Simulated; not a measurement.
**Pb2ClO2: relaxation of cell and atoms with r2SCAN**

The system is Pb2ClO2.

```xyz
5
Lattice="-1.9550 1.9550 6.5000 1.9550 -1.9550 6.5000 1.9550 1.9550 -6.5000" Properties=species:S:1:pos:R:3 pbc="T T T"
Pb    0.0000    0.0000   11.0500
Pb    0.0000    0.0000    1.9500
Cl    0.0000    0.0000    6.5000
O     1.9550    0.0000    3.2500
O     0.0000    1.9550    3.2500
```

```yaml
Program: an electronic-structure code
Task: relaxation of cell and atoms
Functional: r2SCAN
Potentials_or_basis: built-in PAW
Cutoff: "500 eV (not typed: the program's choice for these potentials)"
k_mesh: 10 × 10 × 10
Occupations: fermi-dirac, width 0.05 eV
Spin: no spin polarisation
```

```
Relaxed volume                         : 19.68 Å³/atom
Relaxed cell                           : a = 6.891 Å, b = 6.891 Å, c = 6.891 Å, α = 146.66°, β = 146.66°, γ = 47.86°
Space group after relaxing (to 0.05 Å) : I4/mmm (No. 139)
Energy gained by relaxing              : 20.1 meV/atom
Ionic steps                            : 6
Pressure after relaxing                : 0.0 GPa
Band gap on the k mesh                 : none (metal or under the smearing width)
```

The path:
```
step  energy change (eV)  largest force (eV/Å)  volume (Å³)
   1              0.0000                1.1799        99.37
   2             -0.0984                0.0108        99.45
   3             -0.0987                0.0061        99.44
   4             -0.1003                0.0021        98.76
   5             -0.1006                0.0002        98.42
   6             -0.1003                0.0000        98.42
```

Final structure:
```
CELL_PARAMETERS angstrom
-1.97656 1.97656 6.29833
1.97656 -1.97656 6.29833
1.97656 1.97656 -6.29833
ATOMIC_POSITIONS crystal
Pb 0.84601 0.84601 0.00000
Pb 0.15399 0.15399 0.00000
Cl 0.50000 0.50000 0.00000
O 0.25000 0.75000 0.50000
O 0.75000 0.25000 0.50000
```

Levels at points of the mesh, in eV from the Fermi level:
| k point | band 20 | band 21 | band 22 | band 23 | band 24 | band 25 | band 26 | band 27 |
| --- | --- | --- | --- | --- | --- | --- | --- | --- |
| (0.00, 0.00, 0.00) | -1.84 | -1.60 | -1.39 | -1.39 | 0.45 | 3.27 | 5.99 | 7.00 |
| (0.00, 0.00, -0.50) | -2.08 | -1.93 | -0.84 | -0.84 | -0.77 | 3.98 | 5.29 | 6.34 |
| (0.00, -0.50, 0.00) | -2.75 | -1.63 | -1.55 | -0.42 | 0.15 | 4.64 | 6.10 | 6.77 |
| (-0.50, -0.50, -0.50) | -1.59 | -1.44 | -1.44 | -1.16 | -0.35 | 3.82 | 5.71 | 6.37 |

Wall time 61 s on 2 threads of Intel(R) Xeon(R) 6975P-C (Granite Rapids), on a shared host, peak memory 0.82 GiB.

Caveat: the plane-wave basis is chosen anew once the cell has moved, so the energies of steps on either side of that aren't comparable; an odd number of electrons without spin polarisation forces a metal; a magnetic or distorted state may lie lower; the PAW data sets come from PBE, with cores solved anew for the run's functional, which leaves a small shift of forces and pressure. The run has no spin-orbit coupling, so splittings on Pb are missing.
